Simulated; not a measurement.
# CH₈BClSi₂: single points with varied inputs

Aim: run CH₈BClSi₂ under a spread of inputs, and see what each costs and gives.

Method: the settings change from run to run; program: unnamed code, Gaussian basis.

## (1) The relaxed structure

The structure was relaxed beforehand with PBE0-D4 in a triple-zeta def2 set.

13 atoms, charge 0, spin multiplicity 1.

Atoms are counted from 1 here; the program's logs count them from 0.

Bond lengths: C1–Si2 1.868 Å, C1–H6 1.092 Å, C1–H7 1.093 Å, C1–H8 1.092 Å, Si2–Cl3 2.076 Å, Si2–B4 2.003 Å, Si2–H9 1.493 Å, B4–Si5 2.004 Å, B4–H10 1.199 Å, Si5–H11 1.495 Å, Si5–H12 1.488 Å, Si5–H13 1.488 Å. Angles: Si2–C1–H6 111.0°, Si2–C1–H7 110.0°, Si2–C1–H8 110.3°, H6–C1–H7 108.5°, H6–C1–H8 108.3°, H7–C1–H8 108.7°, C1–Si2–Cl3 107.9°, C1–Si2–B4 113.8°, C1–Si2–H9 110.2°, Cl3–Si2–B4 111.3°, Cl3–Si2–H9 106.2°, B4–Si2–H9 107.3°, Si2–B4–Si5 122.9°, Si2–B4–H10 116.3°, Si5–B4–H10 120.8°, B4–Si5–H11 104.8°, B4–Si5–H12 111.8°, B4–Si5–H13 115.0° and more.

Coordinates:

```xyz
13
charge 0, multiplicity 1
C    -2.1189    0.6549    0.8820
Si   -0.2951    0.2852    1.0391
Cl   -0.0974   -1.6488    1.7660
B     0.7278    0.5302   -0.6659
Si    1.9017   -0.8953   -1.4437
H    -2.5893   -0.0044    0.1497
H    -2.2646    1.6897    0.5614
H    -2.6184    0.5121    1.8423
H     0.3256    1.1787    2.0609
H     0.5775    1.5778   -1.2296
H     0.9539   -1.8940   -2.0264
H     2.7023   -1.5834   -0.3953
H     2.8152   -0.4373   -2.5257
```

## (2) B97M-V/6-31++G**

Contents of in.yaml:

```yaml
crystal:
  periodic: [false, false, false]
  atoms:
    - {symbol: C, position_ang: [-2.118887, 0.654906, 0.881982]}
    - {symbol: Si, position_ang: [-0.295059, 0.285233, 1.039126]}
    - {symbol: Cl, position_ang: [-0.097416, -1.648815, 1.766019]}
    - {symbol: B, position_ang: [0.727837, 0.530198, -0.665865]}
    - {symbol: Si, position_ang: [1.901705, -0.895278, -1.443737]}
    - {symbol: H, position_ang: [-2.589289, -0.004431, 0.149747]}
    - {symbol: H, position_ang: [-2.264630, 1.689672, 0.561435]}
    - {symbol: H, position_ang: [-2.618405, 0.512076, 1.842341]}
    - {symbol: H, position_ang: [0.325590, 1.178749, 2.060882]}
    - {symbol: H, position_ang: [0.577535, 1.577751, -1.229614]}
    - {symbol: H, position_ang: [0.953908, -1.894009, -2.026400]}
    - {symbol: H, position_ang: [2.702331, -1.583380, -0.395346]}
    - {symbol: H, position_ang: [2.815180, -0.437270, -2.525669]}
basis:
  gaussian: {orbitals: "6-31++G**"}
hamiltonian: {xc: {name: B97M-V}}
output: {forces: true}
```

The run is started by

```sh
dft run in.yaml --threads 4 --pin off --events-out ev --progress --plain --max-ram 10444MiB
```

The log of the run, cut to the lines that bear on the results:

```text
Functional definition: B97M-V
  name "B97M-V"
  cite "Mardirossian & Head-Gordon, J. Chem. Phys. 142, 074111 (2015) doi:10.1063/1.4907719"
  cite "Becke, J. Chem. Phys. 107, 8554 (1997) doi:10.1063/1.475007"
  cite "Vydrov & Van Voorhis, J. Chem. Phys. 133, 244103 (2010) doi:10.1063/1.3521275"
  # Of w^i u^j: cxij and so on, Table III.
[...]
  gx(w, u) = cx00 + cx01*u + cx02*u^2 + (cx10 + cx11*u)*w
  gss(w, u) = css00 + css02*u^2 + css10*w + (css32*w^3 + css42*w^4)*u^2
  gos(w, u) = cos00 + cos01*u + cos03*u^3 + cos10*w + cos32*w^3*u^2
[...]
      + integral(e_c_pw_mod_opposite_spin*gos(b97_w_opposite, b97_u_opposite)) + vv10(b, c)
1575 factors; their error is unknown
[...]
mean field -30114.27319521 eV, -1106.6791277363 hartree, gradient 2.0e-5 eV, S^2 0.000000; 0 other end points of the search recorded, 0 dependent functions left out
[...]
reference -30114.27336023 eV, -1106.6791338009 hartree; 32, 32 occupied and 123, 123 virtual orbitals, 1575 factors
Total energy: -30114.27336023 eV, -1106.6791338009 hartree
Atom 0 at    -2.118887     0.654906     0.881982 Å, force    -0.058547     0.021964     0.017874 eV/Å
Atom 1 at    -0.295059     0.285233     1.039126 Å, force     0.058702     0.110401    -0.143430 eV/Å
Atom 2 at    -0.097416    -1.648815     1.766019 Å, force     0.004622    -0.158929     0.074154 eV/Å
Atom 3 at     0.727837     0.530198    -0.665865 Å, force     0.002758    -0.041217     0.039530 eV/Å
Atom 4 at     1.901705    -0.895278    -1.443737 Å, force    -0.005247     0.118952     0.023796 eV/Å
Atom 5 at    -2.589289    -0.004431     0.149747 Å, force     0.002042     0.060422     0.062702 eV/Å
Atom 6 at    -2.264630     1.689672     0.561435 Å, force    -0.022288    -0.084874     0.027076 eV/Å
Atom 7 at    -2.618405     0.512076     1.842341 Å, force    -0.004809     0.018161    -0.089487 eV/Å
Atom 8 at     0.325590     1.178749     2.060882 Å, force     0.013459     0.033868     0.031952 eV/Å
Atom 9 at     0.577535     1.577751    -1.229614 Å, force     0.001092     0.007814    -0.009468 eV/Å
Atom 10 at     0.953908    -1.894009    -2.026400 Å, force    -0.006060    -0.032210    -0.012101 eV/Å
Atom 11 at     2.702331    -1.583380    -0.395346 Å, force     0.003637    -0.025463    -0.007957 eV/Å
Atom 12 at     2.815180    -0.437270    -2.525669 Å, force     0.010640    -0.028889    -0.014641 eV/Å
Dipole moment:    -0.216541     0.416839    -0.174722 e Å
```

It took 11 s on 4 threads of Arm Neoverse V1, shared host.

Largest force 0.190 eV/Å, dipole 2.41 D.

## (3) wPBEh/6-31G*

Set apart from the defaults: a grid of angular degree 23, relativity set to scalar.

in.yaml: that of step 2 with these lines changed.

```diff
@@ -17,4 +17,4 @@
 basis:
-  gaussian: {orbitals: "6-31++G**"}
-hamiltonian: {xc: {name: B97M-V}}
+  gaussian: {orbitals: "6-31G*", final_grid: {core_spheres: 8, valence_spheres: 7, degree: 23}}
+hamiltonian: {xc: {name: wPBEh}, pseudopotentials: {relativity: scalar}}
 output: {forces: true}
```

The command is unchanged.

The log of the run, cut to the lines that bear on the results:

```text
Functional definition: wPBEh
  name "wPBEh"
  cite "Heyd, Scuseria & Ernzerhof, J. Chem. Phys. 118, 8207 (2003) doi:10.1063/1.1564060"
  cite "Krukau, Vydrov, Izmaylov & Scuseria, J. Chem. Phys. 125, 224106 (2006) doi:10.1063/1.2404663"
  cite "Heyd & Scuseria, J. Chem. Phys. 120, 7274 (2004) doi:10.1063/1.1668634"
  cite "Ernzerhof & Perdew, J. Chem. Phys. 109, 3313 (1998) doi:10.1063/1.476928"
  cite "Perdew, Burke & Ernzerhof, Phys. Rev. Lett. 77, 3865 (1996) doi:10.1103/PhysRevLett.77.3865"
  parent pbe
[...]
1033 factors; integrals over basis functions are off by at most 1.1e-3 eV
153 factors; integrals over basis functions are off by at most 4.1e-7 eV
[...]
mean field -30172.97239624 eV, -1108.8362835867 hartree, gradient 3.0e-5 eV, S^2 0.000000; 0 other end points of the search recorded, 0 dependent functions left out
[...]
Atom 3 at     0.727837     0.530198    -0.665865 Å, force     0.002928     0.050330    -0.022359 eV/Å
Atom 4 at     1.901705    -0.895278    -1.443737 Å, force     0.028964    -0.018816    -0.023208 eV/Å
Atom 5 at    -2.589289    -0.004431     0.149747 Å, force    -0.062738    -0.038057    -0.050038 eV/Å
Atom 6 at    -2.264630     1.689672     0.561435 Å, force    -0.032957     0.078867    -0.022474 eV/Å
Atom 7 at    -2.618405     0.512076     1.842341 Å, force    -0.069632    -0.002393     0.059652 eV/Å
Atom 8 at     0.325590     1.178749     2.060882 Å, force     0.007453     0.023796     0.039128 eV/Å
Atom 9 at     0.577535     1.577751    -1.229614 Å, force    -0.002928     0.042691    -0.021967 eV/Å
Atom 10 at     0.953908    -1.894009    -2.026400 Å, force    -0.002289    -0.038242    -0.025236 eV/Å
Atom 11 at     2.702331    -1.583380    -0.395346 Å, force     0.026412    -0.030351     0.010149 eV/Å
Atom 12 at     2.815180    -0.437270    -2.525669 Å, force     0.029885     0.003943    -0.037930 eV/Å
Dipole moment:    -0.210712     0.443016    -0.188992 e Å
```

Run time: 1.8 s. Hardware: 4 threads of Arm Neoverse V1, shared host.

Largest force 0.272 eV/Å, dipole 2.53 D.

## (4) B97/def2-mTZVP

Options: atoms shaken by 0.03 Å.

Contents of in.yaml:

```yaml
crystal:
  periodic: [false, false, false]
  atoms:
    - {symbol: C, position_ang: [-2.124269, 0.611565, 0.950249]}
    - {symbol: Si, position_ang: [-0.293479, 0.290622, 0.998273]}
    - {symbol: Cl, position_ang: [-0.129906, -1.604506, 1.770240]}
    - {symbol: B, position_ang: [0.716900, 0.521265, -0.676049]}
    - {symbol: Si, position_ang: [1.930849, -0.926260, -1.483171]}
    - {symbol: H, position_ang: [-2.524638, 0.048655, 0.187025]}
    - {symbol: H, position_ang: [-2.247119, 1.696548, 0.539457]}
    - {symbol: H, position_ang: [-2.597081, 0.516813, 1.858538]}
    - {symbol: H, position_ang: [0.310401, 1.140144, 2.060142]}
    - {symbol: H, position_ang: [0.483516, 1.629748, -1.246016]}
    - {symbol: H, position_ang: [0.966417, -1.852222, -2.006562]}
    - {symbol: H, position_ang: [2.778995, -1.603470, -0.355178]}
    - {symbol: H, position_ang: [2.836096, -0.408814, -2.467904]}
basis:
  gaussian: {orbitals: def2-mTZVP}
hamiltonian: {xc: {name: B97}}
output: {forces: true}
```

Same command.

The log of the run, cut to the lines that bear on the results:

```text
Functional definition: B97
  name "B97"
  cite "Becke, J. Chem. Phys. 107, 8554 (1997) doi:10.1063/1.475007"
[...]
      + integral(e_c_pw_opposite_spin*poly(b97_u_opposite, cos0, cos1, cos2))
1189 factors; integrals over basis functions are off by at most 1.1e-3 eV
[...]
mean field -30118.11231499 eV, -1106.8202127860 hartree, gradient 4.0e-5 eV, S^2 0.000000; 0 other end points of the search recorded, 0 dependent functions left out
[...]
reference -30118.11234926 eV, -1106.8202140455 hartree; 32, 32 occupied and 96, 96 virtual orbitals, 1189 factors
Total energy: -30118.11234926 eV, -1106.8202140455 hartree
Atom 0 at    -2.124269     0.611565     0.950249 Å, force     1.975916     3.800904    -1.994281 eV/Å
Atom 1 at    -0.293479     0.290622     0.998273 Å, force    -0.138102     0.362679     0.891362 eV/Å
[...]
Atom 3 at     0.716900     0.521265    -0.676049 Å, force     0.120682     1.032398    -1.178545 eV/Å
Atom 4 at     1.930849    -0.926260    -1.483171 Å, force     0.384148     0.553741     2.332685 eV/Å
Atom 5 at    -2.524638     0.048655     0.187025 Å, force    -1.354901    -1.690145    -1.479816 eV/Å
Atom 6 at    -2.247119     1.696548     0.539457 Å, force     0.055018    -1.456554     0.937877 eV/Å
Atom 7 at    -2.597081     0.516813     1.858538 Å, force    -1.197581    -0.324733     2.041888 eV/Å
Atom 8 at     0.310401     1.140144     2.060142 Å, force     0.165633     0.223090    -0.094182 eV/Å
Atom 9 at     0.483516     1.629748    -1.246016 Å, force     0.397343    -1.196193     0.474462 eV/Å
Atom 10 at     0.966417    -1.852222    -2.006562 Å, force    -0.553450    -0.830444    -0.541712 eV/Å
Atom 11 at     2.778995    -1.603470    -0.355178 Å, force    -0.664023     0.416552    -0.870558 eV/Å
Atom 12 at     2.836096    -0.408814    -2.467904 Å, force     0.590514     0.217056    -0.850595 eV/Å
Dipole moment:    -0.123690     0.339514    -0.293665 e Å
```

Run time: 4.9 s. Hardware: 4 threads of Arm Neoverse V1, shared host.

Largest force 4.725 eV/Å, dipole 2.24 D.

## (5) wB97/def2-TZVPD

Set apart from the defaults: charge -1, multiplicity 2, finite nuclei, the search for lower states set to full.

Contents of in.yaml:

```yaml
crystal:
  periodic: [false, false, false]
  atoms:
    - {symbol: C, position_ang: [-2.118887, 0.654906, 0.881982]}
    - {symbol: Si, position_ang: [-0.295059, 0.285233, 1.039126]}
    - {symbol: Cl, position_ang: [-0.097416, -1.648815, 1.766019]}
    - {symbol: B, position_ang: [0.727837, 0.530198, -0.665865]}
    - {symbol: Si, position_ang: [1.901705, -0.895278, -1.443737]}
    - {symbol: H, position_ang: [-2.589289, -0.004431, 0.149747]}
    - {symbol: H, position_ang: [-2.264630, 1.689672, 0.561435]}
    - {symbol: H, position_ang: [-2.618405, 0.512076, 1.842341]}
    - {symbol: H, position_ang: [0.325590, 1.178749, 2.060882]}
    - {symbol: H, position_ang: [0.577535, 1.577751, -1.229614]}
    - {symbol: H, position_ang: [0.953908, -1.894009, -2.026400]}
    - {symbol: H, position_ang: [2.702331, -1.583380, -0.395346]}
    - {symbol: H, position_ang: [2.815180, -0.437270, -2.525669]}
basis:
  gaussian: {orbitals: def2-TZVPD, nuclear_model: gaussian}
total_charge: -1
magnetization: {spin_polarized: true, initial_magnetization: 1}
hamiltonian: {xc: {name: wB97}}
scf: {lower_state_search: full}
output: {forces: true}
```

Launched as before.

The log of the run, cut to the lines that bear on the results:

```text
Functional definition: wB97
  name "wB97"
  cite "Chai & Head-Gordon, J. Chem. Phys. 128, 084106 (2008) doi:10.1063/1.2834918"
  cite "Becke, J. Chem. Phys. 107, 8554 (1997) doi:10.1063/1.475007"
[...]
  # The coefficients of nought are those of the uniform gas.
[...]
      + integral(e_c_pw_opposite_spin*poly(b97_u_opposite, 1, cos1, cos2, cos3, cos4))
1577 factors; their error is unknown
791 factors; integrals over basis functions are off by at most 3.8e-5 eV
[...]
mean field -30124.06342540 eV, -1107.0389120598 hartree, gradient 6.1e-5 eV, S^2 0.754405; 2 other end points of the search recorded, 0 dependent functions left out
[...]
reference -30124.06340770 eV, -1107.0389114096 hartree; 33, 32 occupied and 245, 246 virtual orbitals, 1577 factors
Total energy: -30124.06340770 eV, -1107.0389114096 hartree
[...]
Atom 3 at     0.727837     0.530198    -0.665865 Å, force     0.079819    -0.619146     0.494118 eV/Å
Atom 4 at     1.901705    -0.895278    -1.443737 Å, force    -1.306446     1.071308     0.743981 eV/Å
Atom 5 at    -2.589289    -0.004431     0.149747 Å, force     0.077301    -0.018567    -0.048554 eV/Å
Atom 6 at    -2.264630     1.689672     0.561435 Å, force     0.055335     0.021952    -0.028971 eV/Å
Atom 7 at    -2.618405     0.512076     1.842341 Å, force    -0.240428     0.056714     0.087006 eV/Å
Atom 8 at     0.325590     1.178749     2.060882 Å, force    -0.394045    -0.067414     0.591300 eV/Å
Atom 9 at     0.577535     1.577751    -1.229614 Å, force    -0.073511     0.322014    -0.144029 eV/Å
Atom 10 at     0.953908    -1.894009    -2.026400 Å, force     0.364271    -0.503860    -0.282057 eV/Å
Atom 11 at     2.702331    -1.583380    -0.395346 Å, force     0.280746    -0.333498    -0.117845 eV/Å
Atom 12 at     2.815180    -0.437270    -2.525669 Å, force     0.227144    -0.158111    -0.180983 eV/Å
Dipole moment:    -0.624376    -0.120248     0.575381 e Å
```

Run time: 52 s. Hardware: 4 threads of Arm Neoverse V1, shared host; peak memory 1.6 GiB.

Largest force 2.655 eV/Å, ⟨S²⟩ 0.754.

(Continued in part 2 of 2.)
